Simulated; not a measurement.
# BaTiO3: field gradients as cell or settings change, part 3 of 4

Aim: follow the field gradients at the nuclei of BaTiO3 through further changes. The cell is a COD entry. Its positions were relaxed in an earlier run. Planned: z stretched by -2 %, ions relaxed; z stretched by -1 %, ions relaxed; z stretched by +1 %, ions relaxed; z stretched by +2 %, ions relaxed.

DFT, PBE, plane-wave PAW, default files, scalar-relativistic, frozen cores. The steps go on from the part before.

**4. Z stretched by +1 %, ions relaxed**

File input.yaml:

```yaml
crystal:
  lattice:
    - [3.9998, 0.0, 0.0]
    - [0.0, 3.9998, 0.0]
    - [0.0, 0.0, 4.05818]
  atoms:
    - { symbol: Ba, position: [0.0, 0.0, -0.0029689817] }
    - { symbol: Ti, position: [0.5, 0.5, 0.4826506884] }
    - { symbol: O, position: [0.5, 0.5, 0.0222697376] }
    - { symbol: O, position: [0.5, 0.0, 0.5130242778] }
    - { symbol: O, position: [0.0, 0.5, 0.5130242778] }
kpoints:
  mp_grid: { grid: [8, 8, 8] }
scf:
  occupations: { method: fermi_dirac, width: 0.02 }
hamiltonian:
  xc: pbe
  pseudopotentials: { kind: paw, frozen_core: stored }
output:
  forces: true
  stress: true
  populations: true
  efg: { quadrupole_moments_barn: { Ba: 0.236, Ti: 0.247, O: -0.02558 } }
  write_density: true
  write_potential: true
  elf: true
  volumetric_format: npy
relax:
  f_tol: 0.02
  max_steps: 60
```

The run is started by

```
$ dft run input.yaml --threads 1 --pin off --max-ram 3072MiB --backend cpu --events-out ev --progress --plain --runs-dir out
```

The program printed:

```text
Warning: output.stress: scf.convergence.dr2_threshold = 1e-7 eV (the SCF's general default) is looser than the 5e-10 eV advised for a printed stress (1e-10 eV for each atom of the cell: 5). What an SCF threshold leaves in a stress goes as its square root, and in the free energy as the threshold itself, and one threshold admits the most on a small cell: of the crystals measured, under no hybrid functional and no lock of the moments, on runs that ended without the residual-converged pass, on stresses that held no estimate of that error, the worst erred by over 100 MPa in a component at 1e-7 eV an atom and by under 5 at 1e-10. Every solve of this run answers to scf.convergence.dr2_threshold, and the tensor of one is reported: a single SCF on the reported geometry and on this run's grids (its basis.xc_grid and basis.ecutrho_ratio typed), with scf.convergence.dr2_threshold at 5e-10 eV or tighter, prints it and tightens no other solve. Else set scf.convergence.dr2_threshold to 5e-10 eV or tighter. The threshold is an SCF's pass mark: one that does not reach it within its budget of iterations ends unconverged, or closes short of it on a stop that the run arms, and scf.convergence.dr2_threshold's page says what that costs each kind of run
Warning: RAYON_NUM_THREADS=1 ignored (pool sized by the plan → 1); use --threads N
Ba: output.efg is read without spin–orbit coupling, which moves field gradients at and beside such atoms by some per cent and up to a factor of two; PAW files take it under magnetization.noncollinear and magnetization.spin_orbit
Engine: dft, x86_64-unknown-linux-gnu
Pseudopotentials: kind: paw
Pseudopotential: Ba, paw, valence charge 10, recommended cutoff 420 eV (normal), Ba.paw
Pseudopotential: Ti, paw, valence charge 12, recommended cutoff 420 eV (normal), Ti.paw
Pseudopotential: O, paw, valence charge 6, recommended cutoff 420 eV (normal), O.paw
Functional definition: PBE
  parameter kappa = 0.804
  parameter beta = 0.06672455060314922
  exchange = pbe_x(kappa = kappa, mu = beta*pi^2/3)
  correlation = pbe_c(beta = beta)
Crystal: 5 atoms, lattice volume = 64.924 Å³
Basis set: ecut = 420 eV, 1277 PW (Γ), exchange–correlation on 54×54×60 points (8 copies of the dense FFT grid, shifted against one another)
Bands: 25, of which v1, the nominal top of the filled ones, is band 20 counted from 1 (19 counted from 0)
Symmetry: 8 space group operations
Space group: P4mm (ITA 99), of the structure as read, at distance tolerance 4.0e-5 Å
k-points: 75 of 512 (time reversal used)
Non-local potential: Ba, projectors of the file, l = 0: 3, l = 1: 2, l = 2: 2, l = 3: 2
Non-local potential: Ti, projectors of the file, l = 0: 3, l = 1: 2, l = 2: 3, l = 3: 1
Non-local potential: O, projectors of the file, l = 0: 2, l = 1: 2, l = 2: 1
PAW form: soft (Blöchl's): semilocal exchange-correlation on the pseudo side does not see the compensation charge
PAW one-centre angular grid: Ba, 194 points (default); XC on 64 Gauss nodes
PAW one-centre angular grid: Ti, 590 points (default); XC on 64 Gauss nodes
PAW one-centre angular grid: O, 110 points (default); XC on 64 Gauss nodes
Initial density: superposition of atomic densities (neutral atoms: chi_scale 0, normalization atom), corrected by the library's trained network
Initial wavefunctions: pseudopotential atomic-orbital guess
Functional: x = pbe(κ = 0.804, μ = 0.2195149727645171), c = pbe(β = 0.06672455060314922)
SCF iter   1: F=—  HF=-10159.596815 eV  |F-HF|=—  |Δ(HF+E_count)|=         —  Δρ=1.58e-3  dr2=1.01e-3  ethr=1.77e-3  ⟨swp⟩=6.3  Hψ=9467  notcnv=0
preconditioner: auto → Resta (q_TF=auto, 2.517 Å⁻¹)  ε∞=5.8  [insulator: Δε(μ)=1.810 eV  Ē_g=11.898 eV  σ=0.020 eV  W_gap=1.00  n_scr=18 (ndim 8)  ℏωp=26.1 eV  f_vac=0.000  D(μ)=0.00/eV (n_scr^D=0)  ε∞_Penn≈5.8]
SCF iter   2: F=—  HF=-10159.596764 eV  |F-HF|=—  |Δ(HF+E_count)|=   5.11e-5  Δρ=7.77e-4  dr2=2.58e-4  ethr=2.53e-6  ⟨swp⟩=2.0  Hψ=4045  notcnv=0  defer=20
SCF iter   3: F=—  HF=-10159.596917 eV  |F-HF|=—  |Δ(HF+E_count)|=   1.53e-4  Δρ=1.09e-4  dr2=1.33e-5  ethr=6.45e-7  ⟨swp⟩=2.6  Hψ=2597  notcnv=0  defer=20
iter 4 did not close the SCF: its close was put off for the readings that it lacked (scf_convergence_deferred on its scf_iter line)
SCF iter   4: F=-10159.596916 eV  HF=-10159.596916 eV  |F-HF|=3.01e-7  |Δ(HF+E_count)|=   1.41e-6  Δρ=3.87e-5  dr2=8.67e-7  ethr=3.33e-8  ⟨swp⟩=2.5  Hψ=3207  notcnv=0  defer=20
iter 5 did not close the SCF: its close was put off for the readings that it lacked (scf_convergence_deferred on its scf_iter line)
SCF iter   5: F=-10159.596916 eV  HF=-10159.596916 eV  |F-HF|=7.33e-8  |Δ(HF+E_count)|=   9.34e-8  Δρ=1.41e-5  dr2=1.10e-7  ethr=2.17e-9  ⟨swp⟩=2.3  Hψ=3145  notcnv=0  defer=20
SCF iter   6: F=-10159.596916 eV  HF=-10159.596916 eV  |F-HF|=1.40e-9  |Δ(HF+E_count)|=   1.74e-8  Δρ=2.93e-6  dr2=5.43e-9  ethr=2.74e-10  ⟨swp⟩=6.7  Hψ=12428  notcnv=0
SCF 1 converged in 6 iterations: F = -10159.596916 eV  dr2 = 5.43e-9
relax step   1: F+E_penalty+E_count = -10159.59691607 eV  Δ(F+E_penalty+E_count) = +0.000e0 eV  max|allowed force component| = 1.942e-1 eV/Å  Δτ_max = 0.0000 Å  (6 SCF iters, dr2 threshold 1.00e-5 eV, accepted)
Initial density: handed on by an earlier stage of this run
Initial wavefunctions: those handed on with the density
iter 1 solved again at ethr=6.52e-7 eV; its pass at ethr=3.10e-3 eV (dr2=2.61e-4 eV) is discarded
SCF iter   1: F=—  HF=-10159.597968 eV  |F-HF|=—  |Δ(HF+E_count)|=         —  Δρ=5.61e-4  dr2=2.68e-4  ethr=6.52e-7  ⟨swp⟩=2.0  Hψ=6129  notcnv=0  defer=75
preconditioner: auto → Resta (q_TF=auto, 2.517 Å⁻¹)  ε∞=5.8  [insulator: Δε(μ)=1.835 eV  Ē_g=11.923 eV  σ=0.020 eV  W_gap=1.00  n_scr=18 (ndim 8)  ℏωp=26.1 eV  f_vac=0.000  D(μ)=0.00/eV (n_scr^D=0)  ε∞_Penn≈5.8]
SCF iter   2: F=—  HF=-10159.597538 eV  |F-HF|=—  |Δ(HF+E_count)|=   4.30e-4  Δρ=3.01e-4  dr2=8.60e-5  ethr=6.52e-7  ⟨swp⟩=2.0  Hψ=2700  notcnv=0  defer=75
SCF iter   3: F=—  HF=-10159.597515 eV  |F-HF|=—  |Δ(HF+E_count)|=   2.34e-5  Δρ=5.78e-5  dr2=2.75e-6  ethr=2.15e-7  ⟨swp⟩=2.0  Hψ=2669  notcnv=0  defer=75
iter 4 did not close the SCF: its close was put off for the readings that it lacked (scf_convergence_deferred on its scf_iter line)
SCF iter   4: F=-10159.597515 eV  HF=-10159.597515 eV  |F-HF|=8.53e-8  |Δ(HF+E_count)|=   1.57e-7  Δρ=1.87e-5  dr2=1.56e-7  ethr=6.87e-9  ⟨swp⟩=2.2  Hψ=2746  notcnv=0  defer=75
iter 5 did not close the SCF: its close was put off for the readings that it lacked (scf_convergence_deferred on its scf_iter line)
SCF iter   5: F=-10159.597515 eV  HF=-10159.597515 eV  |F-HF|=1.76e-9  |Δ(HF+E_count)|=   1.01e-7  Δρ=5.14e-6  dr2=1.26e-8  ethr=3.89e-10  ⟨swp⟩=2.0  Hψ=3213  notcnv=0  defer=75
SCF iter   6: F=-10159.597515 eV  HF=-10159.597515 eV  |F-HF|=1.64e-11  |Δ(HF+E_count)|=   3.24e-9  Δρ=1.49e-6  dr2=1.12e-9  ethr=3.16e-11  ⟨swp⟩=6.3  Hψ=11474  notcnv=0
SCF 2 converged in 6 iterations: F = -10159.597515 eV  dr2 = 1.12e-9
relax step   2: F+E_penalty+E_count = -10159.59751498 eV  Δ(F+E_penalty+E_count) = -5.989e-4 eV  max|allowed force component| = 2.027e-1 eV/Å  Δτ_max = 0.0069 Å  (6 SCF iters, dr2 threshold 2.36e-6 eV, accepted)
SCF iter   1: F=—  HF=-10159.599104 eV  |F-HF|=—  |Δ(HF+E_count)|=         —  Δρ=6.87e-4  dr2=3.17e-4  ethr=3.19e-6  ⟨swp⟩=2.4  Hψ=4834  notcnv=0  defer=75
preconditioner: auto → Resta (q_TF=auto, 2.517 Å⁻¹)  ε∞=5.8  [insulator: Δε(μ)=1.834 eV  Ē_g=11.935 eV  σ=0.020 eV  W_gap=1.00  n_scr=18 (ndim 8)  ℏωp=26.1 eV  f_vac=0.000  D(μ)=0.00/eV (n_scr^D=0)  ε∞_Penn≈5.8]
SCF iter   2: F=—  HF=-10159.598674 eV  |F-HF|=—  |Δ(HF+E_count)|=   4.31e-4  Δρ=3.70e-4  dr2=1.05e-4  ethr=7.92e-7  ⟨swp⟩=1.0  Hψ=2475  notcnv=0  defer=75
iter 3 did not close the SCF: its close was put off for the readings that it lacked (scf_convergence_deferred on its scf_iter line)
SCF iter   3: F=-10159.598649 eV  HF=-10159.598651 eV  |F-HF|=1.27e-6  |Δ(HF+E_count)|=   2.31e-5  Δρ=5.43e-5  dr2=2.20e-6  ethr=2.62e-7  ⟨swp⟩=2.0  Hψ=2474  notcnv=0  defer=75
iter 4 did not close the SCF: its close was put off for the readings that it lacked (scf_convergence_deferred on its scf_iter line)
SCF iter   4: F=-10159.598650 eV  HF=-10159.598650 eV  |F-HF|=2.63e-8  |Δ(HF+E_count)|=   2.69e-7  Δρ=1.88e-5  dr2=2.19e-7  ethr=5.51e-9  ⟨swp⟩=2.0  Hψ=3065  notcnv=0  defer=75
iter 5 did not close the SCF: its close was put off for the readings that it lacked (scf_convergence_deferred on its scf_iter line)
SCF iter   5: F=-10159.598651 eV  HF=-10159.598651 eV  |F-HF|=7.63e-9  |Δ(HF+E_count)|=   2.14e-8  Δρ=5.41e-6  dr2=2.10e-8  ethr=5.47e-10  ⟨swp⟩=2.7  Hψ=3457  notcnv=0  defer=75
SCF iter   6: F=-10159.598651 eV  HF=-10159.598651 eV  |F-HF|=5.55e-10  |Δ(HF+E_count)|=   1.29e-9  Δρ=1.70e-6  dr2=2.19e-9  ethr=5.25e-11  ⟨swp⟩=6.3  Hψ=11553  notcnv=0
SCF 3 converged in 6 iterations: F = -10159.598651 eV  dr2 = 2.19e-9
relax step   3: F+E_penalty+E_count = -10159.59865052 eV  Δ(F+E_penalty+E_count) = -1.136e-3 eV  max|allowed force component| = 1.595e-1 eV/Å  Δτ_max = 0.0049 Å  (6 SCF iters, dr2 threshold 2.57e-6 eV, accepted)
SCF iter   1: F=—  HF=-10159.600703 eV  |F-HF|=—  |Δ(HF+E_count)|=         —  Δρ=1.60e-3  dr2=1.44e-3  ethr=4.30e-5  ⟨swp⟩=3.1  Hψ=4499  notcnv=0  defer=75
preconditioner: auto → Resta (q_TF=auto, 2.517 Å⁻¹)  ε∞=5.8  [insulator: Δε(μ)=1.836 eV  Ē_g=11.959 eV  σ=0.020 eV  W_gap=1.00  n_scr=18 (ndim 8)  ℏωp=26.1 eV  f_vac=0.000  D(μ)=0.00/eV (n_scr^D=0)  ε∞_Penn≈5.8]
SCF iter   2: F=—  HF=-10159.600083 eV  |F-HF|=—  |Δ(HF+E_count)|=   6.19e-4  Δρ=8.43e-4  dr2=4.46e-4  ethr=3.59e-6  ⟨swp⟩=2.0  Hψ=2715  notcnv=0  defer=75
iter 3 did not close the SCF: its close was put off for the readings that it lacked (scf_convergence_deferred on its scf_iter line)
SCF iter   3: F=-10159.599982 eV  HF=-10159.599985 eV  |F-HF|=2.99e-6  |Δ(HF+E_count)|=   9.87e-5  Δρ=9.85e-5  dr2=6.70e-6  ethr=1.11e-6  ⟨swp⟩=2.0  Hψ=2578  notcnv=0  defer=75
iter 4 did not close the SCF: its close was put off for the readings that it lacked (scf_convergence_deferred on its scf_iter line)
SCF iter   4: F=-10159.599984 eV  HF=-10159.599985 eV  |F-HF|=1.72e-7  |Δ(HF+E_count)|=   2.95e-7  Δρ=3.80e-5  dr2=8.74e-7  ethr=1.67e-8  ⟨swp⟩=2.0  Hψ=3246  notcnv=0  defer=75
iter 5 did not close the SCF: its close was put off for the readings that it lacked (scf_convergence_deferred on its scf_iter line)
SCF iter   5: F=-10159.599985 eV  HF=-10159.599985 eV  |F-HF|=2.19e-8  |Δ(HF+E_count)|=   4.77e-8  Δρ=9.21e-6  dr2=6.96e-8  ethr=2.18e-9  ⟨swp⟩=2.5  Hψ=3086  notcnv=0  defer=75
SCF iter   6: F=-10159.599985 eV  HF=-10159.599985 eV  |F-HF|=2.49e-9  |Δ(HF+E_count)|=   2.15e-9  Δρ=2.99e-6  dr2=7.08e-9  ethr=1.74e-10  ⟨swp⟩=6.8  Hψ=12228  notcnv=0
SCF 4 converged in 6 iterations: F = -10159.599985 eV  dr2 = 7.08e-9
relax step   4: F+E_penalty+E_count = -10159.59998455 eV  Δ(F+E_penalty+E_count) = -1.334e-3 eV  max|allowed force component| = 6.060e-3 eV/Å  Δτ_max = 0.0121 Å  (6 SCF iters, dr2 threshold 1.58e-5 eV, accepted)
iter 1 solved again at ethr=4.78e-10 eV; its pass at ethr=3.10e-3 eV (dr2=1.91e-7 eV) is discarded
SCF iter   1: F=—  HF=-10159.600344 eV  |F-HF|=—  |Δ(HF+E_count)|=         —  Δρ=2.24e-5  dr2=1.92e-7  ethr=4.78e-10  ⟨swp⟩=2.1  Hψ=6339  notcnv=0  defer=75
preconditioner: auto → Resta (q_TF=auto, 2.517 Å⁻¹)  ε∞=5.7  [insulator: Δε(μ)=1.850 eV  Ē_g=11.977 eV  σ=0.020 eV  W_gap=1.00  n_scr=18 (ndim 8)  ℏωp=26.1 eV  f_vac=0.000  D(μ)=0.00/eV (n_scr^D=0)  ε∞_Penn≈5.7]
SCF iter   2: F=—  HF=-10159.599985 eV  |F-HF|=—  |Δ(HF+E_count)|=   3.59e-4  Δρ=1.04e-5  dr2=3.68e-8  ethr=2.50e-10  ⟨swp⟩=7.0  Hψ=13248  notcnv=0
iter 3 did not close the SCF: its close was put off for the readings that it lacked (scf_convergence_deferred on its scf_iter line)
SCF iter   3: F=-10159.599985 eV  HF=-10159.599985 eV  |F-HF|=3.68e-9  |Δ(HF+E_count)|=   2.33e-9  Δρ=6.85e-6  dr2=1.58e-8  ethr=9.20e-11  ⟨swp⟩=1.0  Hψ=1800  notcnv=0  defer=75
iter 4 did not close the SCF: its close was put off for the readings that it lacked (scf_convergence_deferred on its scf_iter line)
SCF iter   4: F=-10159.599985 eV  HF=-10159.599985 eV  |F-HF|=6.17e-10  |Δ(HF+E_count)|=   3.06e-9  Δρ=1.95e-6  dr2=1.82e-9  ethr=3.96e-11  ⟨swp⟩=1.9  Hψ=2225  notcnv=0  defer=75
iter 5 did not close the SCF: its close was put off for the readings that it lacked (scf_convergence_deferred on its scf_iter line)
SCF iter   5: F=-10159.599985 eV  HF=-10159.599985 eV  |F-HF|=3.64e-12  |Δ(HF+E_count)|=  2.27e-10  Δρ=3.16e-7  dr2=4.66e-11  ethr=4.54e-12  ⟨swp⟩=2.8  Hψ=3334  notcnv=0  defer=75
SCF iter   6: F=-10159.599985 eV  HF=-10159.599985 eV  |F-HF|=1.46e-11  |Δ(HF+E_count)|=  1.82e-12  Δρ=4.09e-7  dr2=5.71e-11  ethr=1.00e-12  ⟨swp⟩=4.4  Hψ=8539  notcnv=0
SCF 5 converged in 6 iterations: F = -10159.599985 eV  dr2 = 5.71e-11
relax step   5: F+E_penalty+E_count = -10159.59998455 eV  Δ(F+E_penalty+E_count) = -2.801e-9 eV  max|allowed force component| = 6.080e-3 eV/Å  Δτ_max = 0.0000 Å  (6 SCF iters, accepted)
NSCF: frozen V_eff on 75 k-points
the band table was solved once a step of the walk had ended and its energy, with any forces and stress, was formed, with the checks that follow a solve (9250 applications of the Hamiltonian). They found nothing against the state; the energy, forces and stress were not computed again (output.eigenvalues in the input reference)
SCF converged after 6 iterations
Free energy (F): -10159.599985 eV
Harris-Foulkes:  -10159.599985 eV  (|F-HF|=1.46e-11)
Internal energy: -10159.599985 eV  (E = F + TS)
E sigma→0 (E₀):  -10159.599985 eV
Fermi energy:    11.157013 eV
--- Per-component energies (eV) ---
  E_band       = -146.601302
  E_kinetic    = 970.016443
  E_local      = -2124.922848  (includes V_loc(G=0)·N_el)
  E_nonlocal   = 203.683943
  E_hartree    = 829.900150
  E_xc         = -491.406152
  E_vxc        = -546.041328  (∫ρ·V_xc dr)
  E_paw        = -6744.654628  (= ΣΔE_a)
  E_vpaw       = -309.145354  (= ΣTr[D̂ρ^β])
  E_aug_tail   = 0.007441  (compensation charges beyond the density's cutoff)
  E_ewald      = -2802.224334
  E_smearing   = -0.000000  (= −TS)
  E_closure    = 0.000000  (closes the sum)
  Σ components = -10159.599985   (vs F -10159.599985, Δ=0.00e0)
--- Forces (eV/Å), atoms counted from 1 ---
  atom   1  Ba    -0.00000000     0.00000000    -0.00206233
  atom   2  Ti     0.00000000     0.00000000    -0.00294978
  atom   3  O      0.00000000     0.00000000    -0.00608083
  atom   4  O     -0.00000000     0.00000000     0.00554483
  atom   5  O      0.00000000    -0.00000000     0.00554483
  max |Σ_I F_I| component: 3.28e-6 eV/Å
--- Stress (GPa, compression-positive) ---
        1.474400       0.000000       0.000000
        0.000000       1.474400       0.000000
        0.000000       0.000000       3.264690
  P = ⅓ Tr σ = 2.0712 GPa (20.712 kbar)
--- PAW observables at the nuclei: V_zz in 10²¹ V/m², potentials from the cell's mean, atoms counted from 1 ---
  atom   1  Ba V_zz =    -0.770585   η = 0.0000   by run symmetry: allowed   C_q = -4.3973 MHz
            electrostatic potential = -9627.660543 V   contact ρ = none
  atom   2  Ti V_zz =    +0.472730   η = 0.0000   by run symmetry: allowed   C_q = +2.8233 MHz
            electrostatic potential = -2530.055593 V   contact ρ = none
  atom   3  O  V_zz =    +1.627967   η = 0.0000   by run symmetry: allowed   C_q = -1.0069 MHz
            electrostatic potential = -627.759979 V   contact ρ = none
  atom   4  O  V_zz =    +2.904223   η = 0.0374   by run symmetry: allowed   C_q = -1.7963 MHz
            electrostatic potential = -627.920070 V   contact ρ = none
  atom   5  O  V_zz =    +2.904223   η = 0.0374   by run symmetry: allowed   C_q = -1.7963 MHz
            electrostatic potential = -627.920070 V   contact ρ = none
--- Band table (eV; the first three rows and the last of 75) ---
  k-point 0: bands = ["-46.2723", "-22.5713", "-22.4907", "-22.4907", "-14.5638", "-6.6850", "-6.0730", "-5.9511", "0.2430", "0.2539", "0.2539", "7.8481", "7.8967", "7.8967", "8.7878", "8.7878", "9.0257", "9.7412", "9.8465", "9.8465", "12.0762", "12.4703", "12.4703", "14.2781", "14.4768"]
  k-point 1: bands = ["-46.2722", "-22.5779", "-22.4904", "-22.4904", "-14.5486", "-6.6805", "-6.0780", "-5.9468", "0.2746", "0.2746", "0.3069", "7.5849", "7.8544", "7.8544", "8.6460", "8.6460", "8.9055", "9.4529", "9.8023", "9.8023", "12.0935", "12.6893", "12.6893", "14.2767", "14.8337"]
  k-point 2: bands = ["-46.2720", "-22.5936", "-22.4898", "-22.4898", "-14.5115", "-6.7180", "-6.0340", "-5.9366", "0.3256", "0.3256", "0.4599", "6.9764", "7.7225", "7.7225", "8.3888", "8.3888", "8.6411", "8.9048", "9.6927", "9.6927", "12.1360", "13.1815", "13.1815", "14.2756", "15.5266"]
  k-point 74: bands = ["-46.2699", "-22.6096", "-22.5368", "-22.5368", "-14.3128", "-5.9397", "-5.7361", "-5.7361", "-0.4629", "-0.4629", "-0.3853", "5.7712", "6.4202", "6.4721", "7.7528", "7.7528", "7.7967", "10.0178", "10.0178", "10.2262", "14.4051", "14.4051", "14.4132", "16.6522", "16.9302"]
--- Relaxed structure (5 steps of the walk, 5 accepted, 0 SCFs on fresh bases) ---
  F+E_penalty+E_count = -10159.59998455 eV   max|allowed force component| = 6.080e-3 eV/Å
  atoms:
    - { symbol: Ba, position: [-4.0489978872646286e-19, 3.370545929974161e-35, -0.005023009142059822] }
    - { symbol: Ti, position: [0.49999999999999994, 0.49999999999999994, 0.47904063265348357] }
    - { symbol: O, position: [0.49999999999999994, 0.49999999999999994, 0.026076223047138816] }
    - { symbol: O, position: [0.49999999999999994, 5.778078737098562e-35, 0.513953076670719] }
    - { symbol: O, position: [1.8308930972522703e-19, 0.49999999999999994, 0.513953076670719] }
--- Löwdin populations: 5 sites ---
  site symbol       q [e]
     0     Ba      8.2282
     1     Ti     10.7965
     2      O      6.8443
     3      O      6.8878
     4      O      6.8878
  spilling = 0.008883 (of n_electrons = 40.000000)
```

Run time: 2.1 min. Hardware: 1 thread of Intel Xeon at 2.50GHz (Skylake/Cascade Lake), shared host; peak memory 0.48 GiB.

Relaxation path:

```tsv
step	energy change (eV)	largest force component (eV/Å)
1	0.0000	0.194
2	-0.0006	0.203
3	-0.0017	0.160
4	-0.0031	0.006
5	-0.0031	0.006
```

Largest displacement: 0.015 Å (atom 3, O); mean 0.009 Å.

State: gap on the mesh 1.85 eV, largest force 0.006 eV/Å, pressure 2.1 GPa.

What changed since step 2 (V_zz in 10²¹ V/m²):

```tsv
site	atoms	V_zz, step 2	V_zz, step 4	η, step 2	η, step 4
Ba	1	-0.39	-0.77	0.00	0.00
Ti	2	-1.65	0.47	0.00	0.00
O3	3	1.67	1.63	0.00	0.00
O4	4, 5	2.83	2.90	0.22	0.04
```

With rigid cores the core electrons don't respond to the crystal's field.

Density in a lattice plane of the grid's cell (edges 4.00 and 4.06 Å, at 0.500 of the third edge), which holds Ti and O.

Ten even steps from '0' (0.04 e/Å³) to '9' (9.86 e/Å³):
```
000000001235553210000000
000000000112321100000000
000000000001110000000000
000000000000000000000000
000000000000000000000000
000000000000000000000000
221100000012221000000112
543110000235553200001134
764210001368886310001246
765310002579997520001356
654210002579997520001245
332100001357875310000123
111000000134443100000011
000000000011211000000000
000000000000100000000000
000000000011111000000000
000000000122322100000000
000000001235553210000000
000000001356765310000000
000000001356765310000000
```
Columns run along the first of these edges and rows up along the second, over one cell in 24 and 20 even steps from the bottom left corner. Atoms in the plane (fractional): Ti at (0.50, 0.48), O at (0.50, 0.03), O at (0.00, 0.51).

ELF in the same plane.

Ten even steps from '0' (0.01) to '9' (0.82):
```
000012689998789998621000
000001468999999986410000
110000146899999864100001
433210013456665431001233
776531001111211110013567
999863100122322100136899
999985211356765311258999
789996213677777631269998
468996225764346752269986
357996236751015763269975
678986136752025763168987
999985125765456752158999
999863113566666531136899
887642001234443210024678
554311112233333221111345
221101246777777764210112
000001478999999987410000
000013689997779998631000
000013799975357999731000
000013789985358998731000
```
Columns run along the first of these edges and rows up along the second, over one cell in 24 and 20 even steps from the bottom left corner. Atoms in the plane (fractional): Ti at (0.50, 0.48), O at (0.50, 0.03), O at (0.00, 0.51).

Both are smooth fields of the valence electrons: close to the nuclei they are not physical.

Outside the cores ELF peaks at 0.83 in the shell around O, 0.7 Å from O; 0.83 beside O, off the lines to its neighbours, 0.6 Å from O.

(Part 3 of 4 ends here.)
